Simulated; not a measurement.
# Sc2SnS: one candidate of a structure search, part 3 of 3

The task: take a trial cell of Sc2SnS to zero force and stress.

DFT PBE, scalar-relativistic, plane waves, PAW.

## 4. Spin check on a coarse mesh

Input file input.yaml:

```yaml
crystal:
  lattice:
    - [3.5398932593, 0.0, 0.0]
    - [-1.7699466297, 3.0656374893, 0.0]
    - [0.0, 0.0, 7.7396031772]
  atoms:
    - { symbol: Sc, position: [0.6666666667, 0.3333333333, 0.2092486045], spin: 1.0 }
    - { symbol: Sc, position: [0.6666666667, 0.3333333333, 0.7907513955], spin: 1.0 }
    - { symbol: Sn, position: [0.0, 0.0, 0.5] }
    - { symbol: S, position: [0.3333333333, 0.6666666667, 0.0] }
basis:
  ecutwfc: 420
kpoints:
  mp_grid: { grid: [6, 6, 2] }
hamiltonian:
  xc: pbe
scf:
  occupations: { method: gaussian, width: 0.1 }
  lower_state_search: "off"
output:
  forces: true
  stress: true
  eigenvalues: true
  populations: true
magnetization:
  spin_polarized: true
```

Command:

```
dft run input.yaml --threads 1 --pin off --max-ram 2560MiB --backend cpu --events-out ev --progress --plain --runs-dir out
```

The program printed, cut to the lines that bear on the results:

```text
[...]
SCF converged after 16 iterations
Magnetization: 0.0000 μB (21.0000 up, 21.0000 down)
Absolute magnetization: 0.0000 μB (∫|ρ↑−ρ↓|, with the PAW one-centre terms)
Spin contamination: 0.0000 ħ² per cell (⟨S²⟩ above its minimum at these occupations)
[...]
       -0.000000       0.109854      -0.000000
       -0.000000      -0.000000      -0.341165
  P = ⅓ Tr σ = -0.0405 GPa (-0.405 kbar)
--- Band table (eV; the first three rows and the last of 28) ---
[... band rows left out ...]
[...]
--- Löwdin populations: 4 sites ---
  site symbol       q [e]    m [muB]
     0     Sc     10.4721     0.0000
     1     Sc     10.4721     0.0000
     2     Sn     14.4406    -0.0000
     3      S      6.3846    -0.0000
  spilling = 0.005492 (of n_electrons = 42.000000)
```

It took 26 s on 1 thread of Intel Xeon at 2.50GHz (Skylake/Cascade Lake), shared host; peak memory 0.38 GiB.

By site:

| atom | Löwdin electrons |
| --- | --- |
| Sc1 | 10.47 |
| Sc2 | 10.47 |
| Sn3 | 14.44 |
| S4 | 6.38 |

The Löwdin counts miss 0.23 of the 42 electrons, which the atomic orbitals do not span, so they are no charges.

The same cell is solved with trial moments on Sc. The largest site moment that stays is 0.00 μB and the cell's total 0.00 μB. The workflow keeps spin only above 0.25 μB on a site, so the next run goes without spin.

## 5. Full relaxation

The end of the coarse run is made exact in the group found at a tolerance of 0.06 Å and reduced to its primitive cell.

Input file input.yaml:

```yaml
crystal:
  lattice:
    - [3.5398932593, 0.0, 0.0]
    - [-1.7699466297, 3.0656374893, 0.0]
    - [0.0, 0.0, 7.7396031772]
  atoms:
    - { symbol: Sc, position: [0.6666666667, 0.3333333333, 0.2092486045] }
    - { symbol: Sc, position: [0.6666666667, 0.3333333333, 0.7907513955] }
    - { symbol: Sn, position: [0.0, 0.0, 0.5] }
    - { symbol: S, position: [0.3333333333, 0.6666666667, 0.0] }
basis:
  ecutwfc: 420
kpoints:
  mp_grid: { grid: [18, 18, 6] }
hamiltonian:
  xc: pbe
scf:
  occupations: { method: gaussian, width: 0.1 }
output:
  forces: true
  stress: true
  eigenvalues: true
  write_density: true
  write_potential: true
  elf: true
  volumetric_format: npy
relax:
  adjacent_minimum: "off"
  f_tol: 0.01
  max_steps: 80
  cell: { stress_tol: 0.05 }
```

Command:

```
dft run input.yaml --threads 1 --pin off --max-ram 2560MiB --backend cpu --events-out ev --progress --plain --runs-dir out
```

The program printed:

```text
Warning: RAYON_NUM_THREADS=1 ignored (pool sized by the plan → 1); use --threads N
[... 10 set-up lines as earlier in the session ...]
Crystal: 4 atoms, lattice volume = 83.990 Å³
Basis set: ecut = 420 eV, 1627 PW (Γ), exchange–correlation on 48×48×108 points (8 copies of the dense FFT grid, shifted against one another)
Bands: 26, of which v1, the nominal top of the filled ones, is band 21 counted from 1 (20 counted from 0)
[... 1 set-up line as earlier in the session ...]
Space group: P-6m2 (ITA 187), of the structure as read, at distance tolerance 4.4e-5 Å
k-points: 148 of 1944 (time reversal used)
[... 10 set-up lines as earlier in the session ...]
SCF iter   1: F=—  HF=-11202.693583 eV  |F-HF|=—  |Δ(HF+E_count)|=         —  Δρ=3.99e-3  dr2=4.21e-2  ethr=1.77e-3  ⟨swp⟩=5.9  Hψ=17672  notcnv=0
preconditioner: auto → Kerker (q_TF=auto, 2.431 Å⁻¹)  [metal: Δε(μ)=0.003 eV  Ē_g=6.451 eV  σ=0.100 eV  W_gap=0.02  n_scr=22 (ndim 8)  ℏωp=16.2 eV  f_vac=0.000  D(μ)=3.69/eV (n_scr^D=36)]
SCF iter   2: F=—  HF=-11202.689174 eV  |F-HF|=—  |Δ(HF+E_count)|=   4.41e-3  Δρ=2.33e-3  dr2=1.69e-2  ethr=1.00e-4  ⟨swp⟩=1.1  Hψ=5044  notcnv=0  defer=1
SCF iter   3: F=—  HF=-11202.687196 eV  |F-HF|=—  |Δ(HF+E_count)|=   1.98e-3  Δρ=5.11e-4  dr2=9.12e-4  ethr=4.02e-5  ⟨swp⟩=2.0  Hψ=4302  notcnv=0  defer=1
SCF iter   4: F=—  HF=-11202.687063 eV  |F-HF|=—  |Δ(HF+E_count)|=   1.33e-4  Δρ=1.85e-4  dr2=5.23e-5  ethr=2.17e-6  ⟨swp⟩=2.0  Hψ=4347  notcnv=0  defer=1
SCF iter   5: F=—  HF=-11202.687124 eV  |F-HF|=—  |Δ(HF+E_count)|=   6.13e-5  Δρ=4.20e-5  dr2=1.88e-6  ethr=1.25e-7  ⟨swp⟩=2.0  Hψ=4716  notcnv=0  defer=1
SCF iter   6: F=-11202.687124 eV  HF=-11202.687124 eV  |F-HF|=3.72e-8  |Δ(HF+E_count)|=   6.64e-8  Δρ=1.04e-5  dr2=9.91e-8  ethr=2.38e-10  ⟨swp⟩=9.0  Hψ=27665  notcnv=0
SCF 1 converged in 6 iterations: F = -11202.687124 eV  dr2 = 9.91e-8
relax step   1: F+E_penalty+E_count = -11202.68712421 eV  Δ(F+E_penalty+E_count) = +0.000e0 eV  max|allowed force component| = 2.978e-2 eV/Å  Δτ_max = 0.0000 Å  P = +0.016 GPa  Ω = 83.990 Å³  (6 SCF iters, dr2 threshold 1.00e-7 eV, accepted)
Crystal: 4 atoms, lattice volume = 84.216 Å³
[... 2 set-up lines as earlier in the session ...]
iter 1 solved again at ethr=2.01e-6 eV; its pass at ethr=3.10e-3 eV (dr2=8.44e-4 eV) is discarded
SCF iter   1: F=—  HF=-11202.687528 eV  |F-HF|=—  |Δ(HF+E_count)|=         —  Δρ=5.89e-4  dr2=8.44e-4  ethr=2.01e-6  ⟨swp⟩=2.0  Hψ=22042  notcnv=0
preconditioner: auto → Kerker (q_TF=auto, 2.430 Å⁻¹)  [metal: Δε(μ)=0.001 eV  Ē_g=6.485 eV  σ=0.100 eV  W_gap=0.01  n_scr=22 (ndim 8)  ℏωp=16.2 eV  f_vac=0.000  D(μ)=3.66/eV (n_scr^D=36)]
SCF iter   2: F=—  HF=-11202.687416 eV  |F-HF|=—  |Δ(HF+E_count)|=   1.12e-4  Δρ=3.59e-4  dr2=3.90e-4  ethr=2.01e-6  ⟨swp⟩=1.2  Hψ=3873  notcnv=0
SCF iter   3: F=—  HF=-11202.687318 eV  |F-HF|=—  |Δ(HF+E_count)|=   9.82e-5  Δρ=7.47e-5  dr2=2.15e-5  ethr=9.28e-7  ⟨swp⟩=2.0  Hψ=4732  notcnv=0
SCF iter   4: F=—  HF=-11202.687381 eV  |F-HF|=—  |Δ(HF+E_count)|=   6.26e-5  Δρ=3.21e-5  dr2=1.45e-6  ethr=5.13e-8  ⟨swp⟩=2.0  Hψ=4700  notcnv=0
SCF iter   5: F=—  HF=-11202.687381 eV  |F-HF|=—  |Δ(HF+E_count)|=   1.24e-7  Δρ=9.13e-6  dr2=1.12e-7  ethr=3.46e-9  ⟨swp⟩=2.0  Hψ=4740  notcnv=0
SCF iter   6: F=-11202.687381 eV  HF=-11202.687381 eV  |F-HF|=1.92e-9  |Δ(HF+E_count)|=   3.48e-9  Δρ=2.93e-6  dr2=9.86e-9  ethr=2.51e-10  ⟨swp⟩=8.8  Hψ=24561  notcnv=0
SCF 2 converged in 6 iterations: F = -11202.687381 eV  dr2 = 9.86e-9
relax step   2: F+E_penalty+E_count = -11202.68738067 eV  Δ(F+E_penalty+E_count) = -2.565e-4 eV  max|allowed force component| = 2.856e-2 eV/Å  Δτ_max = 0.0056 Å  P = -0.094 GPa  Ω = 84.216 Å³  energy of the carried Pulay correction = -3.508e-5 eV  (6 SCF iters, dr2 threshold 1.06e-7 eV, accepted)
Crystal: 4 atoms, lattice volume = 84.108 Å³
iter 1 solved again at ethr=5.13e-7 eV; its pass at ethr=3.10e-3 eV (dr2=2.16e-4 eV) is discarded
SCF iter   1: F=—  HF=-11202.687488 eV  |F-HF|=—  |Δ(HF+E_count)|=         —  Δρ=2.12e-4  dr2=2.09e-4  ethr=5.13e-7  ⟨swp⟩=1.2  Hψ=18714  notcnv=0
preconditioner: auto → Kerker (q_TF=auto, 2.430 Å⁻¹)  [metal: Δε(μ)=0.009 eV  Ē_g=6.476 eV  σ=0.100 eV  W_gap=0.05  n_scr=22 (ndim 8)  ℏωp=16.2 eV  f_vac=0.000  D(μ)=3.65/eV (n_scr^D=36)]
SCF iter   2: F=—  HF=-11202.687473 eV  |F-HF|=—  |Δ(HF+E_count)|=   1.48e-5  Δρ=1.33e-4  dr2=1.04e-4  ethr=4.98e-7  ⟨swp⟩=1.0  Hψ=3848  notcnv=0
SCF iter   3: F=—  HF=-11202.687454 eV  |F-HF|=—  |Δ(HF+E_count)|=   1.99e-5  Δρ=3.63e-5  dr2=3.72e-6  ethr=2.48e-7  ⟨swp⟩=2.0  Hψ=4595  notcnv=0
SCF iter   4: F=—  HF=-11202.687516 eV  |F-HF|=—  |Δ(HF+E_count)|=   6.21e-5  Δρ=1.32e-5  dr2=2.37e-7  ethr=8.85e-9  ⟨swp⟩=2.0  Hψ=4717  notcnv=0
iter 5 did not close the SCF: its close was put off for the readings that it lacked (scf_convergence_deferred on its scf_iter line)
SCF iter   5: F=-11202.687516 eV  HF=-11202.687516 eV  |F-HF|=5.03e-9  |Δ(HF+E_count)|=   1.80e-8  Δρ=4.11e-6  dr2=2.22e-8  ethr=5.64e-10  ⟨swp⟩=2.0  Hψ=5772  notcnv=0
SCF iter   6: F=-11202.687516 eV  HF=-11202.687516 eV  |F-HF|=1.51e-10  |Δ(HF+E_count)|=  5.04e-10  Δρ=1.34e-6  dr2=1.89e-9  ethr=5.29e-11  ⟨swp⟩=5.3  Hψ=20889  notcnv=0
SCF 3 converged in 6 iterations: F = -11202.687516 eV  dr2 = 1.89e-9
relax step   3: F+E_penalty+E_count = -11202.68751567 eV  Δ(F+E_penalty+E_count) = -1.350e-4 eV  max|allowed force component| = 5.359e-3 eV/Å  Δτ_max = 0.0026 Å  P = -0.011 GPa  Ω = 84.108 Å³  energy of the carried Pulay correction = -1.832e-5 eV  (6 SCF iters, dr2 threshold 5.10e-8 eV, accepted)
Initial wavefunctions: pseudopotential atomic-orbital guess (no wavefunctions were taken with the density)
iter 1 solved again at ethr=4.66e-8 eV; its pass at ethr=3.10e-3 eV (dr2=1.96e-5 eV) is discarded
SCF iter   1: F=—  HF=-11202.687469 eV  |F-HF|=—  |Δ(HF+E_count)|=         —  Δρ=4.57e-6  dr2=4.33e-9  ethr=4.66e-8  ⟨swp⟩=3.6  Hψ=27414  notcnv=0
preconditioner: auto → Kerker (q_TF=auto, 2.430 Å⁻¹)  [metal: Δε(μ)=0.009 eV  Ē_g=6.478 eV  σ=0.100 eV  W_gap=0.05  n_scr=22 (ndim 8)  ℏωp=16.2 eV  f_vac=0.000  D(μ)=3.65/eV (n_scr^D=36)]
SCF iter   2: F=—  HF=-11202.687534 eV  |F-HF|=—  |Δ(HF+E_count)|=   6.56e-5  Δρ=2.47e-6  dr2=1.47e-9  ethr=1.03e-11  ⟨swp⟩=2.9  Hψ=7632  notcnv=0
SCF iter   3: F=—  HF=-11202.687534 eV  |F-HF|=—  |Δ(HF+E_count)|=   1.54e-9  Δρ=4.94e-7  dr2=2.50e-10  ethr=3.50e-12  ⟨swp⟩=3.0  Hψ=7156  notcnv=0
SCF iter   4: F=—  HF=-11202.687534 eV  |F-HF|=—  |Δ(HF+E_count)|=  7.28e-11  Δρ=2.01e-7  dr2=6.13e-11  ethr=1.00e-12  ⟨swp⟩=1.9  Hψ=3998  notcnv=0
iter 5 did not close the SCF: its close was put off for the readings that it lacked (scf_convergence_deferred on its scf_iter line)
SCF iter   5: F=-11202.687534 eV  HF=-11202.687534 eV  |F-HF|=1.82e-12  |Δ(HF+E_count)|=  5.46e-12  Δρ=5.68e-8  dr2=8.11e-12  ethr=1.00e-12  ⟨swp⟩=1.0  Hψ=3848  notcnv=0
iter 6 did not close the SCF: its close was put off for the readings that it lacked (scf_convergence_deferred on its scf_iter line)
SCF iter   6: F=-11202.687534 eV  HF=-11202.687534 eV  |F-HF|=0.00e0  |Δ(HF+E_count)|=  1.82e-12  Δρ=1.70e-8  dr2=1.01e-12  ethr=1.00e-12  ⟨swp⟩=1.0  Hψ=3848  notcnv=0
iter 7 did not close the SCF: its close was put off for the readings that it lacked (scf_convergence_deferred on its scf_iter line)
SCF iter   7: F=-11202.687534 eV  HF=-11202.687534 eV  |F-HF|=0.00e0  |Δ(HF+E_count)|=    0.00e0  Δρ=6.60e-9  dr2=4.85e-14  ethr=1.00e-12  ⟨swp⟩=1.0  Hψ=3848  notcnv=0
iter 8 did not close the SCF: its close was put off for the readings that it lacked (scf_convergence_deferred on its scf_iter line)
SCF iter   8: F=-11202.687534 eV  HF=-11202.687534 eV  |F-HF|=0.00e0  |Δ(HF+E_count)|=    0.00e0  Δρ=2.20e-9  dr2=3.38e-15  ethr=1.00e-12  ⟨swp⟩=1.0  Hψ=3848  notcnv=0
SCF iter   9: F=-11202.687534 eV  HF=-11202.687534 eV  |F-HF|=3.64e-12  |Δ(HF+E_count)|=    0.00e0  Δρ=8.03e-10  dr2=3.93e-16  ethr=1.00e-12  ⟨swp⟩=2.6  Hψ=9594  notcnv=0
SCF 4 converged in 9 iterations: F = -11202.687534 eV  dr2 = 3.93e-16
relax step   4: F+E_penalty+E_count = -11202.68753417 eV  Δ(F+E_penalty+E_count) = -1.849e-5 eV  max|allowed force component| = 5.361e-3 eV/Å  Δτ_max = 0.0000 Å  P = -0.011 GPa  Ω = 84.108 Å³  stress off target by 3.53e-2 GPa  SCF on the basis re-selected at this cell (its energy is not comparable with the rows above)  (9 SCF iters)
basis re-selected at this cell: Δ(F+E_penalty+E_count) = -1.849e-5 eV, ΔP = -0.000 GPa vs the last step (what re-selecting the basis moved, of the pressure what is left beyond the Pulay correction that the steps carried, after the strain that the cell walked since its last selection, with what the two solves' SCF thresholds leave and, on support functions, any second-order correction that the steps lacked; it is no measure of the basis error at this ecutwfc). This SCF's stress stands 3.53e-2 GPa from its target on what of the cell is left free (relax.cell.stress_tol is 5.00e-2 GPa) and its largest allowed force component is 5.36e-3 eV/Å (relax.f_tol is 1.00e-2 eV/Å): within both
SCF converged after 9 iterations
Free energy (F): -11202.687534 eV
Harris-Foulkes:  -11202.687534 eV  (|F-HF|=3.64e-12)
Internal energy: -11202.669291 eV  (E = F + TS)
E sigma→0 (E₀):  -11202.678413 eV
Entropy (-TS):   -0.018243 eV (-4.561 meV/atom)
Fermi energy:    11.312828 eV
--- Per-component energies (eV) ---
  E_band       = -360.782841
  E_kinetic    = 822.105924
  E_local      = -2540.536963  (includes V_loc(G=0)·N_el)
  E_nonlocal   = 161.620539
  E_hartree    = 1118.622306
  E_xc         = -691.416091
  E_vxc        = -446.195403  (∫ρ·V_xc dr)
  E_paw        = -6649.231212  (= ΣΔE_a)
  E_vpaw       = -595.021571  (= ΣTr[D̂ρ^β])
  E_aug_tail   = 0.000022  (compensation charges beyond the density's cutoff)
  E_ewald      = -3423.833815
  E_smearing   = -0.018243  (= −TS)
  E_closure    = 0.000000  (closes the sum)
  Σ components = -11202.687534   (vs F -11202.687534, Δ=0.00e0)
--- Forces (eV/Å), atoms counted from 1 ---
  atom   1  Sc    -0.00000000    -0.00000000     0.00536073
  atom   2  Sc    -0.00000000    -0.00000000    -0.00536073
  atom   3  Sn     0.00000000     0.00000000     0.00000000
  atom   4  S     -0.00000000    -0.00000000    -0.00000000
  max |Σ_I F_I| component: 2.22e-16 eV/Å
--- Stress (GPa, compression-positive) ---
        0.000474       0.000000      -0.000000
        0.000000       0.000474      -0.000000
       -0.000000      -0.000000      -0.035293
  P = ⅓ Tr σ = -0.0114 GPa (-0.114 kbar)
--- Band table (eV; the first three rows and the last of 148) ---
  k-point 0: bands = ["-38.5367", "-38.5231", "-17.2467", "-17.1540", "-17.1540", "-17.1385", "-17.1385", "-17.0819", "-9.9652", "-9.9652", "-9.8648", "-9.8608", "-9.8608", "-3.2759", "2.0591", "4.9732", "7.9584", "7.9584", "9.2580", "10.1930", "12.1170", "12.1170", "12.3722", "12.3722", "13.3812", "13.5720"]
  k-point 1: bands = ["-38.5366", "-38.5231", "-17.2450", "-17.1540", "-17.1540", "-17.1385", "-17.1385", "-17.0836", "-9.9652", "-9.9652", "-9.8648", "-9.8608", "-9.8608", "-3.2734", "2.0144", "5.1328", "7.9622", "7.9622", "8.7542", "10.5792", "12.0574", "12.0574", "12.3818", "12.3818", "13.2122", "13.4963"]
  k-point 2: bands = ["-38.5365", "-38.5232", "-17.2416", "-17.1540", "-17.1540", "-17.1385", "-17.1385", "-17.0871", "-9.9652", "-9.9652", "-9.8647", "-9.8608", "-9.8608", "-3.2683", "1.9318", "5.5071", "7.9699", "7.9699", "8.0266", "11.0187", "11.9518", "11.9518", "12.4008", "12.4008", "12.9846", "13.4246"]
  k-point 147: bands = ["-38.5193", "-38.5067", "-17.2767", "-17.2579", "-17.2458", "-17.2387", "-17.1954", "-17.0618", "-9.9217", "-9.9192", "-9.8910", "-9.8873", "-9.8059", "-2.3989", "5.2683", "5.5604", "5.9972", "6.4307", "8.6788", "8.7696", "9.5546", "11.3446", "12.0425", "12.9647", "13.5811", "13.6339"]
--- Relaxed structure (3 steps of the walk, 3 accepted, 1 SCFs on fresh bases) ---
  F+E_penalty+E_count = -11202.68753417 eV   max|allowed force component| = 5.361e-3 eV/Å   (the final SCF, on the basis selected at the relaxed cell)
  cell:  # Å, volume = 84.1083 Å³
    - [3.5477235785888803, 2.8931330236210913e-11, 4.270132648437416e-31]
    - [-1.7738617893194955, 3.0724187446485427, 4.54053667951157e-20]
    - [-1.1912895654382781e-33, 1.1463179268296143e-19, 7.716287941810709]
  atoms:
    - { symbol: Sc, position: [0.6666666666666667, 0.33333333333333337, 0.20885251862355786] }
    - { symbol: Sc, position: [0.6666666666666667, 0.33333333333333337, 0.7911474813764422] }
    - { symbol: Sn, position: [1.7347234758152487e-17, -9.251858538489118e-17, 0.5000000000000001] }
    - { symbol: S, position: [0.33333333333333337, 0.6666666666666667, -2.8016996418613196e-20] }
```

Wall time 4.7 min (1 thread of Intel Xeon at 2.50GHz (Skylake/Cascade Lake), shared host); peak memory 0.58 GiB.

The steps of the relaxation:

```
step  E - E(step 1) (eV/cell)  largest force component (eV/Å)  pressure (GPa)  volume (Å³)
   1                   0.0000                          0.0298            0.02        83.99
   2                  -0.0003                          0.0286           -0.09        84.22
   3                  -0.0004                          0.0054           -0.01        84.11
   4                  -0.0004                          0.0054           -0.01        84.11
```

Step 1 is the start. Step 4 repeats the geometry before it on a plane-wave basis chosen anew for that cell, so its energy need not be comparable with the rows above.

|  | before | after | change |
| --- | --- | --- | --- |
| a (Å) | 3.540 | 3.548 | +0.2 % |
| b (Å) | 3.540 | 3.548 | +0.2 % |
| c (Å) | 7.740 | 7.716 | -0.3 % |
| volume (Å³/atom) | 21.00 | 21.03 | +0.1 % |
| shortest distance (Å) | 2.608 | 2.606 | -0.1 % |
| space group (0.01 Å) | P-6m2 | P-6m2 | same |

The run keeps the 12 symmetry operations of the start, so it could not have lowered the symmetry.

Density in a lattice plane of the grid's cell (edges 3.55 and 7.72 Å, at 0.333 of the third edge), which holds Sc.

Ten even steps from '0' (0.10 e/Å³) to '9' (7.38 e/Å³):
```
000000000000
000000001000
000000157510
000000489840
000000278720
000000012100
000000000000
000000000000
000000000000
000000000000
000000000000
000000000000
000000000000
000000012100
000000278720
000000489840
000000157510
000000001000
000000000000
000000000000
```
Columns run along the first of these edges and rows up along the second, over one cell in 12 and 20 even steps from the bottom left corner. Atoms in the plane (fractional): Sc at (0.67, 0.21), Sc at (0.67, 0.79).

ELF in the same plane.

Ten even steps from ' ' (0.04) to '@' (0.78):
```
%%@@@@@@%%==....  ....==
--**##**--  ..==**==..  
  ::--::  ::%%@@%%@@%%::
  ..::..  ++@@==  ++@@==
  ::--::  --@@##++##@@--
..==**==..  --##%%##--  
==******==::  ......  ::
++++++++++==--::::::--==
==------====++======++==
----------==++++++++++==
==------====++======++==
++++++++++==--::::::--==
==******==::  ......  ::
..==**==..  --##%%##--  
  ::--::  --@@##++##@@--
  ..::..  ++@@==  ++@@==
  ::--::  ::%%@@%%@@%%::
--**##**--  ..==**==..  
%%@@@@@@%%==....  ....==
@@@@@@@@@@**--::::::--**
```
Columns run along the first of these edges and rows up along the second, over one cell in 12 and 20 even steps from the bottom left corner. Atoms in the plane (fractional): Sc at (0.67, 0.21), Sc at (0.67, 0.79).

Both are smooth fields of the valence electrons: close to the nuclei they are not physical.

Outside the cores ELF peaks at 0.88 in the shell around S, 0.9 Å from S; 0.75 beside Sn, off the lines to its neighbours, 1.7 Å from Sn.

## 6. Variant: occupations.method fermi_dirac, occupations.width 0.001, lower_state_search off, accuracy medium, ecutwfc left out

Input file input.yaml:

```yaml
crystal:
  lattice:
    - [3.5477235786, 0.0, 0.0]
    - [-1.7738617893, 3.0724187446, 0.0]
    - [0.0, 0.0, 7.7162879418]
  atoms:
    - { symbol: Sc, position: [0.6666666667, 0.3333333333, 0.2088525186] }
    - { symbol: Sc, position: [0.6666666667, 0.3333333333, 0.7911474814] }
    - { symbol: Sn, position: [0.0, 0.0, 0.5] }
    - { symbol: S, position: [0.3333333333, 0.6666666667, 0.0] }
kpoints:
  mp_grid: { grid: [18, 18, 6] }
hamiltonian:
  xc: pbe
scf:
  occupations: { method: fermi_dirac, width: 0.001 }
  lower_state_search: "off"
output:
  forces: true
  eigenvalues: true
  stress: true
accuracy: medium
```

Command:

```
dft run input.yaml --threads 1 --pin off --max-ram 2560MiB --backend cpu --events-out ev --progress --plain --runs-dir out
```

The program printed, cut to the lines that bear on the results:

```text
Warning: RAYON_NUM_THREADS=1 ignored (pool sized by the plan → 1); use --threads N
[...]
[... 5 set-up lines as earlier in the session ...]
[...]
Crystal: 4 atoms, lattice volume = 84.108 Å³
[...]
  atom   1  Sc     0.00000000     0.00000000     0.02617460
  atom   2  Sc     0.00000000     0.00000000    -0.02617460
  atom   3  Sn    -0.00000000    -0.00000000     0.00000000
  atom   4  S     -0.00000000     0.00000000     0.00000000
[...]
--- Stress (GPa, compression-positive) ---
       -0.042938       0.000000       0.000000
       -0.000000      -0.042938       0.000000
        0.000000       0.000000       0.005445
  P = ⅓ Tr σ = -0.0268 GPa (-0.268 kbar)
--- Band table (eV; the first three rows and the last of 148) ---
[... band rows left out ...]
[...]
```

Run time: 56 s. Hardware: 1 thread of Intel Xeon at 2.50GHz (Skylake/Cascade Lake), shared host; peak memory 0.55 GiB.

| run | ending | energy change | pressure (GPa) | gap (eV) | force (eV/Å) | cycles | time |
| --- | --- | --- | --- | --- | --- | --- | --- |
| step 5 | converged | 0 | 0.0 | 0.00 | 0.01 | - | 4.7 min |
| variant | converged | +0.2 meV/atom (σ→0) | 0.0 | 0.00 | 0.03 | 7 | 56 s |

Changing the smearing and search for lower states moves the energy by +0.2 meV/atom (σ→0 values), and the largest force goes from 0.01 to 0.03 eV/Å.

## 7. Results

The summary covers parts 1 to 3. Changes of volume or cell count from the first structure of part 1.

| quantity | value |
| --- | --- |
| symmetry at the end (tolerance 0.05 Å) | space group P-6m2 (No. 187) |
| conventional cell | a = 3.548 Å, b = 3.548 Å, c = 7.716 Å, α = 90.00°, β = 90.00°, γ = 120.00° |
| volume | 21.03 Å³/atom |
| energy over the elements, grey Sn | -1.20 eV/atom |
| gap on the mesh | none (metal) |

**Reading.** The space group P-6m2 (No. 187) is kept, and the volume per atom grows by 15.3 % from the first guess. A negative formation energy is needed for stability but isn't enough; other structures and compounds were not set against it here. No finished test with a distortion of lower symmetry is shown, so the end may be a saddle point. Other magnetic orders were not searched.
